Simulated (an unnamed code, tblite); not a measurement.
**The cluster B2N3−: rung by rung**

Aim: run the singlet of the cluster B2N3− at one geometry on many levels, and compare frontier levels, spin and run time.

Computed with the unnamed code, Gaussian basis. Level: as each input shows.

Levels to be run: GFN1-xTB, GFN2-xTB, PBE-D4/def2-TZVPD, r2SCAN-D4/def2-TZVPD, ωB97X-V/def2-TZVPD, CAM-B3LYP-D4/def2-TZVPD, HSE06-D4/def2-TZVPD, B2PLYP/def2-TZVPD, B3LYP-D4/def2-TZVPD, PBE-D4/def2-SVPD, PBE0-D4/def2-SVPD, HF/6-31G, B3LYP-D4/6-31G, CCSD(T)/def2-TZVPPD, MP2/def2-TZVPD.

2 further runs of the same task are left out: 1 that didn't finish, 1 set aside as unsound or not needed. Runs told in other sessions of the task aren't counted.

## 1. The structure

The singlet was relaxed beforehand with r2SCAN-D4/def2-SVPD. At that level it is the lowest of the isomers that a small search found.

5 atoms, charge -1, spin multiplicity 1.

Bond lengths: B1–N3 1.316 Å, B1–N5 1.337 Å, B2–N4 1.316 Å, B2–N5 1.337 Å. Angles: N3–B1–N5 179.8°, N4–B2–N5 179.8°, B1–N5–B2 179.0°.

Coordinates:

| atom | x (Å) | y (Å) | z (Å) |
| --- | --- | --- | --- |
| B1 | -0.66438 | 1.11060 | -0.33371 |
| B2 | 0.66403 | -1.11126 | 0.33223 |
| N3 | -1.31553 | 2.20806 | -0.65522 |
| N4 | 1.31953 | -2.20190 | 0.66778 |
| N5 | -0.00365 | -0.00551 | -0.01109 |

The ion is computed in the gas phase, without counter-ions or solvent.

PBE0-D4/def2-TZVPD was run before; its log isn't repeated, and its numbers join the tables.

## 2. GFN1-xTB

Tight binding, by tblite at 300 K electronic temperature and without a spin-polarisation term:

```python
tblite.interface.Calculator('GFN1-xTB', numbers, positions, charge=-1, uhf=0).singlepoint()
```

Energy -340.8672 eV, HOMO -4.86 eV, LUMO 0.64 eV.

## 3. GFN2-xTB

Tight binding, by tblite at 300 K electronic temperature and without a spin-polarisation term:

```python
tblite.interface.Calculator('GFN2-xTB', numbers, positions, charge=-1, uhf=0).singlepoint()
```

Energy -308.1372 eV, HOMO -4.22 eV, LUMO 1.51 eV.

## 4. PBE-D4/def2-TZVPD

start.molden holds the orbitals of an earlier run on this state, given as this run's starting guess.

Input file in.yaml:

```yaml
crystal:
  periodic: [false, false, false]
  atoms:
    - {symbol: B, position_ang: [-0.664379, 1.110601, -0.333706]}
    - {symbol: B, position_ang: [0.664029, -1.111256, 0.332226]}
    - {symbol: N, position_ang: [-1.315535, 2.208063, -0.655225]}
    - {symbol: N, position_ang: [1.319530, -2.201902, 0.667783]}
    - {symbol: N, position_ang: [-0.003655, -0.005507, -0.011087]}
basis:
  gaussian: {orbitals: def2-TZVPD, initial_orbitals: start.molden}
total_charge: -1
hamiltonian: {xc: pbe, dispersion: d4}
scf: {omitted_lower_state_checks: [starts]}
output: {orbitals: {seedname: orbitals}}
```

The run is started by

```sh
> dft run in.yaml --threads 4 --pin off --events-out ev --progress --plain --max-ram 3916MiB
```

Standard output:

```text
Functional definition: PBE
  name "PBE"
  cite "Perdew, Burke & Ernzerhof, Phys. Rev. Lett. 77, 3865 (1996) doi:10.1103/PhysRevLett.77.3865"
  parent pbe
  parameter kappa = 0.804
  parameter beta = 0.06672455060314922
  exchange = pbe_x(kappa = kappa, mu = beta*pi^2/3)
  correlation = pbe_c(beta = beta)
these checks for a lower state are left out or cut short: starts
867 factors; their error is unknown
mean field evaluation 1: about -5816.6909 eV, gradient 8.8e0 eV
mean field evaluation 2: about -5816.8076 eV, gradient 1.6e-1 eV
mean field evaluation 4: about -5816.8052 eV, gradient 4.1e-4 eV
mean field evaluation 8: about -5816.8052 eV, gradient 2.3e-5 eV
mean field evaluation 16: about -5816.8052 eV, gradient 8.3e-6 eV
mean field -5816.80522555 eV, -213.7636492667 hartree, gradient 8.3e-6 eV, S^2 0.000000; 0 other end points of the search recorded, 0 dependent functions left out
reference -5816.80527827 eV, -213.7636512041 hartree; 16, 16 occupied and 169, 169 virtual orbitals, 867 factors
Total energy: -5816.91947803 eV, -213.7678479680 hartree
Checks for a lower state left out: starts
```

It took 2.2 s on 4 threads of Arm Neoverse V2, shared host.

HOMO -0.68 eV, LUMO -1.11 eV. Doubts: an empty level lies below a filled one.

## 5. r2SCAN-D4/def2-TZVPD

in.yaml, as its differences from that of step 4:

```diff
@@ -11,3 +11,3 @@
 total_charge: -1
-hamiltonian: {xc: pbe, dispersion: d4}
+hamiltonian: {xc: r2scan, dispersion: d4}
 scf: {omitted_lower_state_checks: [starts]}
```

The command is unchanged.

Standard output, shortened:

```text
Functional definition: r2SCAN
  name "r2SCAN"
  cite "Furness, Kaplan, Ning, Perdew & Sun, J. Phys. Chem. Lett. 11, 8208 (2020) doi:10.1021/acs.jpclett.0c02405"
  cite "Furness, Kaplan, Ning, Perdew & Sun, J. Phys. Chem. Lett. 11, 9248 (2020) doi:10.1021/acs.jpclett.0c03077"
  parent r2scan
[...]
867 factors; their error is unknown
[...]
mean field -5820.30506370 eV, -213.8922659464 hartree, gradient 9.4e-6 eV, S^2 0.000000; 0 other end points of the search recorded, 0 dependent functions left out
reference -5820.30508150 eV, -213.8922666006 hartree; 16, 16 occupied and 169, 169 virtual orbitals, 867 factors
Total energy: -5820.33300565 eV, -213.8932927941 hartree
Checks for a lower state left out: starts
```

Run time: 7 s. Hardware: 4 threads of Arm Neoverse V2, shared host.

Report: HOMO -0.93 eV, LUMO -1.14 eV. Doubts: an empty level lies below a filled one.

## 6. ωB97X-V/def2-TZVPD

in.yaml, as its differences from that of step 5:

```diff
@@ -11,3 +11,3 @@
 total_charge: -1
-hamiltonian: {xc: r2scan, dispersion: d4}
+hamiltonian: {xc: {name: wB97X-V}}
 scf: {omitted_lower_state_checks: [starts]}
```

Launched as before.

Standard output, shortened:

```text
Functional definition: wB97X-V
  name "wB97X-V"
  cite "Mardirossian & Head-Gordon, Phys. Chem. Chem. Phys. 16, 9904 (2014) doi:10.1039/C3CP54374A"
  cite "Becke, J. Chem. Phys. 107, 8554 (1997) doi:10.1063/1.475007"
  cite "Vydrov & Van Voorhis, J. Chem. Phys. 133, 244103 (2010) doi:10.1063/1.3521275"
[...]
      + integral(e_c_pw_opposite_spin*poly(b97_u_opposite, cos0, cos1)) + vv10(b, c)
[...]
867 factors; their error is unknown
237 factors; integrals over basis functions are off by at most 2.2e-5 eV
[...]
mean field -5820.56308532 eV, -213.9017480662 hartree, gradient 3.0e-6 eV, S^2 0.000000; 0 other end points of the search recorded, 0 dependent functions left out
reference -5820.56308293 eV, -213.9017479783 hartree; 16, 16 occupied and 169, 169 virtual orbitals, 867 factors
Total energy: -5820.56308293 eV, -213.9017479783 hartree
Checks for a lower state left out: starts
```

Wall time 8.5 s (4 threads of Arm Neoverse V2, shared host).

HOMO -4.34 eV, LUMO 1.05 eV.

## 7. CAM-B3LYP-D4/def2-TZVPD

in.yaml, as its differences from that of step 6:

```diff
@@ -11,3 +11,3 @@
 total_charge: -1
-hamiltonian: {xc: {name: wB97X-V}}
+hamiltonian: {xc: {name: CAM-B3LYP}, dispersion: d4}
 scf: {omitted_lower_state_checks: [starts]}
```

The command is unchanged.

Standard output, shortened:

```text
Functional definition: CAM-B3LYP
  name "CAM-B3LYP"
  cite "Yanai, Tew & Handy, Chem. Phys. Lett. 393, 51 (2004) doi:10.1016/j.cplett.2004.06.011"
  cite "Iikura, Tsuneda, Yanai & Hirao, J. Chem. Phys. 115, 3540 (2001) doi:10.1063/1.1383587"
  cite "Becke, Phys. Rev. A 38, 3098 (1988) doi:10.1103/PhysRevA.38.3098"
  cite "Lee, Yang & Parr, Phys. Rev. B 37, 785 (1988) doi:10.1103/PhysRevB.37.785"
  cite "Vosko, Wilk & Nusair, Can. J. Phys. 58, 1200 (1980) doi:10.1139/p80-159"
[...]
  # Exact exchange under (alpha + beta erf(omega r))/r, Becke's under what is left of 1/r.
[...]
867 factors; their error is unknown
262 factors; integrals over basis functions are off by at most 3.7e-5 eV
[...]
mean field -5820.21005734 eV, -213.8887745273 hartree, gradient 5.0e-6 eV, S^2 0.000000; 0 other end points of the search recorded, 0 dependent functions left out
reference -5820.21018161 eV, -213.8887790939 hartree; 16, 16 occupied and 169, 169 virtual orbitals, 867 factors
Total energy: -5820.30713317 eV, -213.8923419982 hartree
Checks for a lower state left out: starts
```

Run time: 3 s. Hardware: 4 threads of Arm Neoverse V2, shared host.

Report: HOMO -3.45 eV, LUMO 0.25 eV.

## 8. HSE06-D4/def2-TZVPD

in.yaml, as its differences from that of step 7:

```diff
@@ -11,3 +11,3 @@
 total_charge: -1
-hamiltonian: {xc: {name: CAM-B3LYP}, dispersion: d4}
+hamiltonian: {xc: hse06, dispersion: d4}
 scf: {omitted_lower_state_checks: [starts]}
```

Same command.

Standard output, shortened:

```text
Functional definition: HSE06
  name "HSE06"
  cite "Heyd, Scuseria & Ernzerhof, J. Chem. Phys. 118, 8207 (2003) doi:10.1063/1.1564060"
  cite "Krukau, Vydrov, Izmaylov & Scuseria, J. Chem. Phys. 125, 224106 (2006) doi:10.1063/1.2404663"
  cite "Heyd & Scuseria, J. Chem. Phys. 120, 7274 (2004) doi:10.1063/1.1668634"
  cite "Ernzerhof & Perdew, J. Chem. Phys. 109, 3313 (1998) doi:10.1063/1.476928"
  cite "Perdew, Burke & Ernzerhof, Phys. Rev. Lett. 77, 3865 (1996) doi:10.1103/PhysRevLett.77.3865"
  parent pbe
[...]
  # The whole range is PBE's own exchange, as in plane waves. The composition of these papers is wPBEh.
[...]
867 factors; their error is unknown
72 factors; integrals over basis functions are off by at most 3.0e-5 eV
[...]
mean field -5815.78388069 eV, -213.7261155355 hartree, gradient 5.9e-6 eV, S^2 0.000000; 0 other end points of the search recorded, 0 dependent functions left out
reference -5815.78393049 eV, -213.7261173655 hartree; 16, 16 occupied and 169, 169 virtual orbitals, 867 factors
Total energy: -5815.87305379 eV, -213.7293925865 hartree
Checks for a lower state left out: starts
```

It took 2.9 s on 4 threads of Arm Neoverse V2, shared host.

Report: HOMO -1.63 eV, LUMO -0.88 eV.

## 9. B2PLYP/def2-TZVPD

in.yaml, as its differences from that of step 8:

```diff
@@ -11,4 +11,3 @@
 total_charge: -1
-hamiltonian: {xc: hse06, dispersion: d4}
+hamiltonian: {xc: {name: B2PLYP}}
 scf: {omitted_lower_state_checks: [starts]}
-output: {orbitals: {seedname: orbitals}}
```

Same command.

Standard output, shortened:

```text
Functional definition: B2PLYP
  name "B2PLYP"
  cite "Grimme, J. Chem. Phys. 124, 034108 (2006) doi:10.1063/1.2148954"
  cite "Becke, Phys. Rev. A 38, 3098 (1988) doi:10.1103/PhysRevA.38.3098"
  cite "Lee, Yang & Parr, Phys. Rev. B 37, 785 (1988) doi:10.1103/PhysRevB.37.785"
[...]
1179 factors; integrals over basis functions are off by at most 8.2e-4 eV
[...]
mean field -5811.46799105 eV, -213.5675095165 hartree, gradient 7.1e-10 eV, S^2 0.000000; 0 other end points of the search recorded, 0 dependent functions left out; unrestricted orbitals would lower it
5 core orbitals not correlated: weight in the atoms' cores, before any rotation towards them, 1.000 or more for the frozen orbitals, at most 0.000 for the correlated occupied ones
reference -5811.46814887 eV, -213.5675153165 hartree; 11, 11 occupied and 169, 169 virtual orbitals, 1179 factors
second order -29.41518968 eV of doubles, -0.00000000 eV of singles
Total energy: -5819.41025009 eV, -213.8593821527 hartree
Checks for a lower state left out: starts
```

It took 11 s on 4 threads of Arm Neoverse V2, shared host.

 Doubts: restricted state is unstable towards broken spin symmetry.

## 10. B3LYP-D4/def2-TZVPD

in.yaml, as its differences from that of step 9:

```diff
@@ -11,3 +11,4 @@
 total_charge: -1
-hamiltonian: {xc: {name: B2PLYP}}
+hamiltonian: {xc: {name: B3LYP}, dispersion: d4}
 scf: {omitted_lower_state_checks: [starts]}
+output: {orbitals: {seedname: orbitals}}
```

Launched as before.

Standard output, shortened:

```text
Functional definition: B3LYP
  name "B3LYP"
  cite "Stephens, Devlin, Chabalowski & Frisch, J. Phys. Chem. 98, 11623 (1994) doi:10.1021/j100096a001"
  cite "Becke, Phys. Rev. A 38, 3098 (1988) doi:10.1103/PhysRevA.38.3098"
  cite "Lee, Yang & Parr, Phys. Rev. B 37, 785 (1988) doi:10.1103/PhysRevB.37.785"
  cite "Vosko, Wilk & Nusair, Can. J. Phys. 58, 1200 (1980) doi:10.1139/p80-159"
[...]
867 factors; their error is unknown
[...]
mean field -5823.83786462 eV, -214.0220939856 hartree, gradient 4.1e-6 eV, S^2 0.000000; 0 other end points of the search recorded, 0 dependent functions left out
reference -5823.83812138 eV, -214.0221034213 hartree; 16, 16 occupied and 169, 169 virtual orbitals, 867 factors
Total energy: -5824.02287171 eV, -214.0288928709 hartree
Checks for a lower state left out: starts
```

Run time: 3 s. Hardware: 4 threads of Arm Neoverse V2, shared host.

From the report: HOMO -1.81 eV, LUMO -0.65 eV.

[end of part 1 of 2]
